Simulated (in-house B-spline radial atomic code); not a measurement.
**U⁴⁶⁺: a scan of exact exchange under G0W0**

Question: is there a share of exact exchange at which G0W0 leaves the highest level of U⁴⁶⁺ where the start put it?

Method: RPA, second order, AC-SOSEX and G0W0 (contour deformation) on a scalar-relativistic mean field, all electrons; no spin-orbit coupling, Breit or QED terms, no two-electron picture change. Code: an in-house B-spline radial atomic code, version 1.

### Step 1. What is computed

* element: uranium (Z = 92)
* charge: +46
* electrons: 46
* configuration: [Kr] 4d10
* Hamiltonian: scalar-relativistic (spin-free one-electron X2C), finite nucleus
* shares of exact exchange: 0.00, 0.10, 0.20, 0.30, 0.40, 0.50, 0.60, 0.70, 0.80, 0.90, 1.00

The outer shells:

U46+
```
[Kr] core
4d [↑↓][↑↓][↑↓][↑↓][↑↓]
```

### Step 2. Run with 0 % exact exchange

Settings, as recorded:

```ini
Z = 92
electrons = 46.0
configuration = [Kr] 4d10
hamiltonian = x2c
method = pbeh
lmax = 9
exact_exchange_fraction = 0.0
rms_radius = 5.8571
spin_polarised = False
box_radius = 2.23
intervals = 60
```

On the command line:

```sh
> python run_gw.py task.json out
```

One command runs all members of the session, one after another, from task.json.

From the run's result record (rounded, not every field):

```text
{
  "status": "converged",
  "energies [hartree]": {
    "mean_field": -26616.14427,
    "exx_total": -26610.83401,
    "exchange": -393.3894375,
    "rpa": -4.4240088,
    "rpa_summed": -4.3483375,
    "direct_second_order": -4.7134664,
    "second_order_exchange": 1.2942396,
    "sosex": 1.2544197
  },
  "rpa_by_multipole [hartree]": [-0.776925, -1.72243, -0.71976, -0.514247, -0.273211, -0.179786, -0.0852488, -0.0471347, -0.019778, -0.00764551, -0.00183675, -0.000332778],
  "polarisability [bohr^3: independent particles, RPA]": [0.0321519, 0.0223731],
  "gap [hartree]": 11.72225,
  "levels [hartree]": [
    {"name": "4d", "occ": 1, "e": -94.30448, "sx": -6.019808, "vxc": -4.645069, "sc": -0.007888267, "z": 0.9916351, "qp": -95.6912, "tail": -0.004094512},
    {"name": "3d", "occ": 1, "e": -207.764, "sx": -13.03541, "vxc": -9.233928, "sc": 0.3704695, "z": 0.8959591, "qp": -211.1985, "tail": -0.003483708},
    {"name": "4f", "occ": 0, "e": -82.58223, "sx": -2.874881, "vxc": -4.477249, "sc": -0.1757122, "z": 0.9939095, "qp": -81.16107, "tail": -0.0054951}
  ]
}
```

Run time: 2 s. Hardware: 1 thread, shared host.

In the record, exx_total is the Hartree-Fock functional on the start's orbitals, rpa_summed the RPA energy up to lmax and rpa the same with the tail beyond it, gap the smallest same-spin excitation energy of the start. For a level, e is the start's value, sx and sc the exchange and correlation self-energies, vxc the start's own term, z the quasi-particle weight, and qp = e + sx − vxc + sc + tail. Deeper levels of weight under 0.85 meet poles of the self-energy and are not shown.

Highest level 4d: -2566.16 eV in the start, -2603.89 eV after G0W0, weight 0.99.

The largest part of the RPA energy comes from multipole 1 (40 % of the sum).

### Step 3. Run with 10 % exact exchange

The settings differ from step 2 so:

```diff
@@ -6,3 +6,3 @@
 lmax = 9
-exact_exchange_fraction = 0.0
+exact_exchange_fraction = 0.1
 rms_radius = 5.8571
```

From the record:

```text
{
  "status": "converged",
  "energies [hartree]": {
    "mean_field": -26615.90357,
    "exx_total": -26610.84194,
    "exchange": -393.3956464,
    "rpa": -4.4039795,
    "rpa_summed": -4.3283726,
    "direct_second_order": -4.6870491,
    "second_order_exchange": 1.2883184,
    "sosex": 1.2493137
  },
  "rpa_by_multipole [hartree]": [-0.774302, -1.71121, -0.717239, -0.512224, -0.272464, -0.179181, -0.0851116, -0.0470796, -0.019759, -0.00763904, -0.00183535, -0.000332541],
  "polarisability [bohr^3: independent particles, RPA]": [0.0315006, 0.0220773],
  "gap [hartree]": 12.02006,
  "levels [hartree]": [
    {"name": "4d", "occ": 1, "e": -94.45117, "sx": -6.017806, "vxc": -4.789354, "sc": -0.008824951, "z": 0.9918544, "qp": -95.69254, "tail": -0.004091318},
    {"name": "4f", "occ": 0, "e": -82.43111, "sx": -2.871876, "vxc": -4.320711, "sc": -0.1744709, "z": 0.9940417, "qp": -81.16223, "tail": -0.005487553}
  ]
}
```

Run time: 1.9 s. Hardware: 1 thread, shared host.

Highest level 4d: -2570.15 eV in the start, -2603.93 eV after G0W0, weight 0.99.

### Step 4. Run with 20 % exact exchange

The settings differ from step 3 so:

```diff
@@ -6,3 +6,3 @@
 lmax = 9
-exact_exchange_fraction = 0.1
+exact_exchange_fraction = 0.2
 rms_radius = 5.8571
```

From the record:

```text
{
  "status": "converged",
  "energies [hartree]": {
    "mean_field": -26615.66372,
    "exx_total": -26610.84902,
    "exchange": -393.4018405,
    "rpa": -4.3843937,
    "rpa_summed": -4.308851,
    "direct_second_order": -4.6613982,
    "second_order_exchange": 1.2825512,
    "sosex": 1.2443221
  },
  "rpa_by_multipole [hartree]": [-0.771699, -1.70031, -0.71475, -0.510238, -0.271725, -0.17859, -0.0849752, -0.0470247, -0.01974, -0.00763259, -0.00183394, -0.000332304],
  "polarisability [bohr^3: independent particles, RPA]": [0.0308795, 0.0217907],
  "gap [hartree]": 12.31769,
  "levels [hartree]": [
    {"name": "4d", "occ": 1, "e": -94.59785, "sx": -6.015811, "vxc": -4.93362, "sc": -0.009725271, "z": 0.9920639, "qp": -95.69385, "tail": -0.00408809},
    {"name": "4f", "occ": 0, "e": -82.28016, "sx": -2.86887, "vxc": -4.164519, "sc": -0.1732487, "z": 0.9941691, "qp": -81.16324, "tail": -0.005479981}
  ]
}
```

Wall time 1.9 s (1 thread, shared host).

Highest level 4d: -2574.14 eV in the start, -2603.96 eV after G0W0, weight 0.99.

### Step 5. Run with 30 % exact exchange

The settings differ from step 4 so:

```diff
@@ -6,3 +6,3 @@
 lmax = 9
-exact_exchange_fraction = 0.2
+exact_exchange_fraction = 0.3
 rms_radius = 5.8571
```

From the record:

```text
{
  "status": "converged",
  "energies [hartree]": {
    "mean_field": -26615.42472,
    "exx_total": -26610.85523,
    "exchange": -393.4080201,
    "rpa": -4.3652284,
    "rpa_summed": -4.2897498,
    "direct_second_order": -4.6364658,
    "second_order_exchange": 1.2769288,
    "sosex": 1.2394386
  },
  "rpa_by_multipole [hartree]": [-0.769117, -1.68973, -0.712291, -0.508289, -0.270992, -0.178011, -0.0848394, -0.0469699, -0.0197212, -0.00762616, -0.00183254, -0.000332068],
  "polarisability [bohr^3: independent particles, RPA]": [0.0302862, 0.0215129],
  "gap [hartree]": 12.61512,
  "levels [hartree]": [
    {"name": "4d", "occ": 1, "e": -94.7445, "sx": -6.013823, "vxc": -5.077868, "sc": -0.01059126, "z": 0.9922642, "qp": -95.69513, "tail": -0.004084829},
    {"name": "4f", "occ": 0, "e": -82.12938, "sx": -2.865863, "vxc": -4.008675, "sc": -0.1720449, "z": 0.9942918, "qp": -81.16408, "tail": -0.005472386}
  ]
}
```

Run time: 1.9 s. Hardware: 1 thread, shared host.

The 4d level moves from -2578.13 to -2604.00 eV (weight 0.99).

### Step 6. Run with 40 % exact exchange

The settings differ from step 5 so:

```diff
@@ -6,3 +6,3 @@
 lmax = 9
-exact_exchange_fraction = 0.3
+exact_exchange_fraction = 0.4
 rms_radius = 5.8571
```

From the record:

```text
{
  "status": "converged",
  "energies [hartree]": {
    "mean_field": -26615.18657,
    "exx_total": -26610.86058,
    "exchange": -393.4141851,
    "rpa": -4.3464627,
    "rpa_summed": -4.271048,
    "direct_second_order": -4.6122082,
    "second_order_exchange": 1.2714426,
    "sosex": 1.2346575
  },
  "rpa_by_multipole [hartree]": [-0.766555, -1.67944, -0.709861, -0.506374, -0.270267, -0.177444, -0.0847042, -0.0469154, -0.0197023, -0.00761974, -0.00183114, -0.000331833],
  "polarisability [bohr^3: independent particles, RPA]": [0.029719, 0.0212434],
  "gap [hartree]": 12.91237,
  "levels [hartree]": [
    {"name": "4d", "occ": 1, "e": -94.89114, "sx": -6.01184, "vxc": -5.222098, "sc": -0.0114248, "z": 0.9924559, "qp": -95.69639, "tail": -0.004081538},
    {"name": "4f", "occ": 0, "e": -81.97877, "sx": -2.862853, "vxc": -3.853176, "sc": -0.1708587, "z": 0.9944102, "qp": -81.16477, "tail": -0.005464769}
  ]
}
```

Wall time 1.6 s (1 thread, shared host).

G0W0 moves 4d down by 21.9 eV, to -2604.03 eV.

### Step 7. Run with 50 % exact exchange

The settings differ from step 6 so:

```diff
@@ -6,3 +6,3 @@
 lmax = 9
-exact_exchange_fraction = 0.4
+exact_exchange_fraction = 0.5
 rms_radius = 5.8571
```

From the record:

```text
{
  "status": "converged",
  "energies [hartree]": {
    "mean_field": -26614.94927,
    "exx_total": -26610.86508,
    "exchange": -393.4203357,
    "rpa": -4.3280759,
    "rpa_summed": -4.2527251,
    "direct_second_order": -4.5885843,
    "second_order_exchange": 1.2660852,
    "sosex": 1.2299727
  },
  "rpa_by_multipole [hartree]": [-0.764013, -1.66944, -0.70746, -0.504493, -0.269548, -0.176887, -0.0845697, -0.046861, -0.0196835, -0.00761332, -0.00182975, -0.000331597],
  "polarisability [bohr^3: independent particles, RPA]": [0.0291761, 0.0209818],
  "gap [hartree]": 13.20943,
  "levels [hartree]": [
    {"name": "4d", "occ": 1, "e": -95.03776, "sx": -6.009864, "vxc": -5.36631, "sc": -0.01223691, "z": 0.9926396, "qp": -95.69763, "tail": -0.004079081},
    {"name": "4f", "occ": 0, "e": -81.82833, "sx": -2.859842, "vxc": -3.698024, "sc": -0.1696961, "z": 0.9945245, "qp": -81.1653, "tail": -0.005458147}
  ]
}
```

Run time: 1.3 s. Hardware: 1 thread, shared host.

Highest level 4d: -2586.11 eV in the start, -2604.07 eV after G0W0, weight 0.99.

### Step 8. Run with 60 % exact exchange

The settings differ from step 7 so:

```diff
@@ -6,3 +6,3 @@
 lmax = 9
-exact_exchange_fraction = 0.5
+exact_exchange_fraction = 0.6
 rms_radius = 5.8571
```

From the record:

```text
{
  "status": "converged",
  "energies [hartree]": {
    "mean_field": -26614.71281,
    "exx_total": -26610.86872,
    "exchange": -393.4264719,
    "rpa": -4.3100524,
    "rpa_summed": -4.2347652,
    "direct_second_order": -4.56556,
    "second_order_exchange": 1.2608493,
    "sosex": 1.2253814
  },
  "rpa_by_multipole [hartree]": [-0.761491, -1.65969, -0.705087, -0.502643, -0.268836, -0.176342, -0.0844359, -0.0468068, -0.0196648, -0.00760693, -0.00182835, -0.000331362],
  "polarisability [bohr^3: independent particles, RPA]": [0.0286558, 0.0207278],
  "gap [hartree]": 13.50631,
  "levels [hartree]": [
    {"name": "4d", "occ": 1, "e": -95.18436, "sx": -6.007894, "vxc": -5.510503, "sc": -0.01301039, "z": 0.9928156, "qp": -95.69884, "tail": -0.004075718},
    {"name": "4f", "occ": 0, "e": -81.67805, "sx": -2.85683, "vxc": -3.543216, "sc": -0.1685433, "z": 0.9946349, "qp": -81.16566, "tail": -0.005450463}
  ]
}
```

Run time: 1.3 s. Hardware: 1 thread, shared host.

The 4d level moves from -2590.10 to -2604.10 eV (weight 0.99).

### Step 9. Run with 70 % exact exchange

The settings differ from step 8 so:

```diff
@@ -6,3 +6,3 @@
 lmax = 9
-exact_exchange_fraction = 0.6
+exact_exchange_fraction = 0.7
 rms_radius = 5.8571
```

From the record:

```text
{
  "status": "converged",
  "energies [hartree]": {
    "mean_field": -26614.4772,
    "exx_total": -26610.87151,
    "exchange": -393.4325938,
    "rpa": -4.2923741,
    "rpa_summed": -4.2171505,
    "direct_second_order": -4.5431007,
    "second_order_exchange": 1.2557287,
    "sosex": 1.2208782
  },
  "rpa_by_multipole [hartree]": [-0.758988, -1.6502, -0.702741, -0.500823, -0.268131, -0.175806, -0.0843027, -0.0467528, -0.0196461, -0.00760055, -0.00182696, -0.000331128],
  "polarisability [bohr^3: independent particles, RPA]": [0.0281567, 0.0204811],
  "gap [hartree]": 13.80299,
  "levels [hartree]": [
    {"name": "4d", "occ": 1, "e": -95.33094, "sx": -6.00593, "vxc": -5.654679, "sc": -0.01375627, "z": 0.9929844, "qp": -95.70002, "tail": -0.004072333},
    {"name": "3d", "occ": 1, "e": -210.4902, "sx": -13.04746, "vxc": -11.96486, "sc": 0.4601856, "z": 0.8940189, "qp": -211.116, "tail": -0.003457151},
    {"name": "4f", "occ": 0, "e": -81.52795, "sx": -2.853816, "vxc": -3.388752, "sc": -0.1674066, "z": 0.9947415, "qp": -81.16587, "tail": -0.005442762}
  ]
}
```

It took 1.3 s on 1 thread, shared host.

Highest level 4d: -2594.09 eV in the start, -2604.13 eV after G0W0, weight 0.99.

### Step 10. Run with 80 % exact exchange

The settings differ from step 9 so:

```diff
@@ -6,3 +6,3 @@
 lmax = 9
-exact_exchange_fraction = 0.7
+exact_exchange_fraction = 0.8
 rms_radius = 5.8571
```

From the record:

```text
{
  "status": "converged",
  "energies [hartree]": {
    "mean_field": -26614.24244,
    "exx_total": -26610.87345,
    "exchange": -393.4387014,
    "rpa": -4.2750255,
    "rpa_summed": -4.1998653,
    "direct_second_order": -4.5211755,
    "second_order_exchange": 1.2507172,
    "sosex": 1.2164588
  },
  "rpa_by_multipole [hartree]": [-0.756505, -1.64095, -0.700422, -0.499033, -0.267432, -0.17528, -0.0841701, -0.046699, -0.0196275, -0.00759419, -0.00182557, -0.000330894],
  "polarisability [bohr^3: independent particles, RPA]": [0.0276776, 0.0202412],
  "gap [hartree]": 14.09949,
  "levels [hartree]": [
    {"name": "4d", "occ": 1, "e": -95.47751, "sx": -6.003972, "vxc": -5.798837, "sc": -0.01447594, "z": 0.9931465, "qp": -95.70119, "tail": -0.004068928},
    {"name": "3d", "occ": 1, "e": -210.8798, "sx": -13.04916, "vxc": -12.35526, "sc": 0.4362853, "z": 0.9512042, "qp": -211.1411, "tail": -0.003669286},
    {"name": "4f", "occ": 0, "e": -81.37802, "sx": -2.8508, "vxc": -3.234632, "sc": -0.1662854, "z": 0.9948445, "qp": -81.16591, "tail": -0.005435045}
  ]
}
```

Wall time 1.3 s (1 thread, shared host).

Highest level 4d: -2598.08 eV in the start, -2604.16 eV after G0W0, weight 0.99.

### Step 11. Run with 90 % exact exchange

The settings differ from step 10 so:

```diff
@@ -6,3 +6,3 @@
 lmax = 9
-exact_exchange_fraction = 0.8
+exact_exchange_fraction = 0.9
 rms_radius = 5.8571
```

From the record:

```text
{
  "status": "converged",
  "energies [hartree]": {
    "mean_field": -26614.00852,
    "exx_total": -26610.87455,
    "exchange": -393.4447948,
    "rpa": -4.2579922,
    "rpa_summed": -4.1828953,
    "direct_second_order": -4.4997564,
    "second_order_exchange": 1.2458095,
    "sosex": 1.2121195
  },
  "rpa_by_multipole [hartree]": [-0.75404, -1.63192, -0.698129, -0.49727, -0.26674, -0.174762, -0.0840382, -0.0466454, -0.0196089, -0.00758784, -0.00182419, -0.00033066],
  "polarisability [bohr^3: independent particles, RPA]": [0.0272171, 0.0200079],
  "gap [hartree]": 14.3958,
  "levels [hartree]": [
    {"name": "4d", "occ": 1, "e": -95.62405, "sx": -6.00202, "vxc": -5.942978, "sc": -0.01517069, "z": 0.9933023, "qp": -95.70233, "tail": -0.004065504},
    {"name": "3d", "occ": 1, "e": -211.2695, "sx": -13.05084, "vxc": -12.74572, "sc": 0.4172863, "z": 0.9580674, "qp": -211.1611, "tail": -0.003700648},
    {"name": "4f", "occ": 0, "e": -81.22826, "sx": -2.847783, "vxc": -3.080855, "sc": -0.1651793, "z": 0.9949442, "qp": -81.16579, "tail": -0.005427312}
  ]
}
```

It took 1.2 s on 1 thread, shared host.

Highest level 4d: -2602.06 eV in the start, -2604.19 eV after G0W0, weight 0.99.

### Step 12. Run with 100 % exact exchange

The settings differ from step 11 so:

```diff
@@ -6,3 +6,3 @@
 lmax = 9
-exact_exchange_fraction = 0.9
+exact_exchange_fraction = 1.0
 rms_radius = 5.8571
```

From the record:

```text
{
  "status": "converged",
  "energies [hartree]": {
    "mean_field": -26613.77543,
    "exx_total": -26610.87481,
    "exchange": -393.4508742,
    "rpa": -4.2412607,
    "rpa_summed": -4.1662269,
    "direct_second_order": -4.4788172,
    "second_order_exchange": 1.2410005,
    "sosex": 1.2078568
  },
  "rpa_by_multipole [hartree]": [-0.751594, -1.62311, -0.695861, -0.495534, -0.266054, -0.174254, -0.0839069, -0.0465919, -0.0195904, -0.0075815, -0.0018228, -0.000330427],
  "polarisability [bohr^3: independent particles, RPA]": [0.0267741, 0.0197809],
  "gap [hartree]": 14.69192,
  "levels [hartree]": [
    {"name": "4d", "occ": 1, "e": -95.77058, "sx": -6.000075, "vxc": -6.087101, "sc": -0.01584172, "z": 0.993452, "qp": -95.70346, "tail": -0.004062063},
    {"name": "3d", "occ": 1, "e": -211.6593, "sx": -13.05253, "vxc": -13.13625, "sc": 0.3972019, "z": 0.9478116, "qp": -211.182, "tail": -0.003677466},
    {"name": "4f", "occ": 0, "e": -81.07866, "sx": -2.844765, "vxc": -2.92742, "sc": -0.1640878, "z": 0.9950406, "qp": -81.16551, "tail": -0.005419564}
  ]
}
```

It took 1.2 s on 1 thread, shared host.

Highest level 4d: -2606.05 eV in the start, -2604.22 eV after G0W0, weight 0.99.

### Step 13. All runs in one table

| share | level | mean field (eV) | G0W0 (eV) | weight | RPA (hartree) | RPA+SOSEX (hartree) | α, direct RPA (bohr³) | time | miss (eV) |
| --- | --- | --- | --- | --- | --- | --- | --- | --- | --- |
| 0.00 | 4d | -2566.16 | -2603.89 | 0.992 | -4.42401 | -3.16959 | 0.02237 | 2 s | +25.9 |
| 0.10 | 4d | -2570.15 | -2603.93 | 0.992 | -4.40398 | -3.15467 | 0.02208 | 1.9 s | +25.9 |
| 0.20 | 4d | -2574.14 | -2603.96 | 0.992 | -4.38439 | -3.14007 | 0.02179 | 1.9 s | +26.0 |
| 0.30 | 4d | -2578.13 | -2604.00 | 0.992 | -4.36523 | -3.12579 | 0.02151 | 1.9 s | +26.0 |
| 0.40 | 4d | -2582.12 | -2604.03 | 0.992 | -4.34646 | -3.11181 | 0.02124 | 1.6 s | +26.0 |
| 0.50 | 4d | -2586.11 | -2604.07 | 0.993 | -4.32808 | -3.09810 | 0.02098 | 1.3 s | +26.1 |
| 0.60 | 4d | -2590.10 | -2604.10 | 0.993 | -4.31005 | -3.08467 | 0.02073 | 1.3 s | +26.1 |
| 0.70 | 4d | -2594.09 | -2604.13 | 0.993 | -4.29237 | -3.07150 | 0.02048 | 1.3 s | +26.1 |
| 0.80 | 4d | -2598.08 | -2604.16 | 0.993 | -4.27503 | -3.05857 | 0.02024 | 1.3 s | +26.2 |
| 0.90 | 4d | -2602.06 | -2604.19 | 0.993 | -4.25799 | -3.04587 | 0.02001 | 1.2 s | +26.2 |
| 1.00 | 4d | -2606.05 | -2604.22 | 0.993 | -4.24126 | -3.03340 | 0.01978 | 1.2 s | +26.2 |

The miss is the G0W0 removal energy (the level with its sign changed) less the tabulated theoretical ionisation energy, 2578.0 ± 4 eV. Times are single runs on a shared host.

### Step 14. Summary of results

| quantity | value |
| --- | --- |
| highest level, mean field (range over the runs) | -2606.05 to -2566.16 eV |
| highest level, G0W0 (range over the runs) | -2604.22 to -2603.89 eV |
| RPA correlation energy | -4.424 to -4.241 hartree |
| RPA+SOSEX | -3.1696 to -3.0334 hartree |
| tabulated theoretical ionisation energy (4d shell) | 2578.0 ± 4 eV (NIST Atomic Spectra Database, ionization energies) |
| G0W0 removal energy less that value | +25.9 to +26.2 eV |

**Reading.** The starts spread the highest level over 39.9 eV; after G0W0 0.33 eV remain, 0.84 % of that. Without exact exchange the level is bound too weakly, and G0W0 lowers it by 38 eV. The correction changes sign near 95 % exact exchange, where the start's level already equals its G0W0 level. RPA gives the most correlation at 0 % exact exchange and the least at 100 % exact exchange (4.1 % apart); over the runs it loosely follows the gap of the start, as smaller excitation energies give more correlation. All runs miss the tabulated theoretical ionisation energy, 2578.0 ± 4 eV, by about +26.1 eV (+1.0 %), far more than they differ among themselves. Without spin-orbit coupling the level is the average over j, while the tabulated threshold takes the electron from j = 5/2, which is bound less; that pushes the computed values up by a part of the shell's splitting. Spin-orbit coupling, which splits the 4d shell strongly in so heavy an element, is left out.
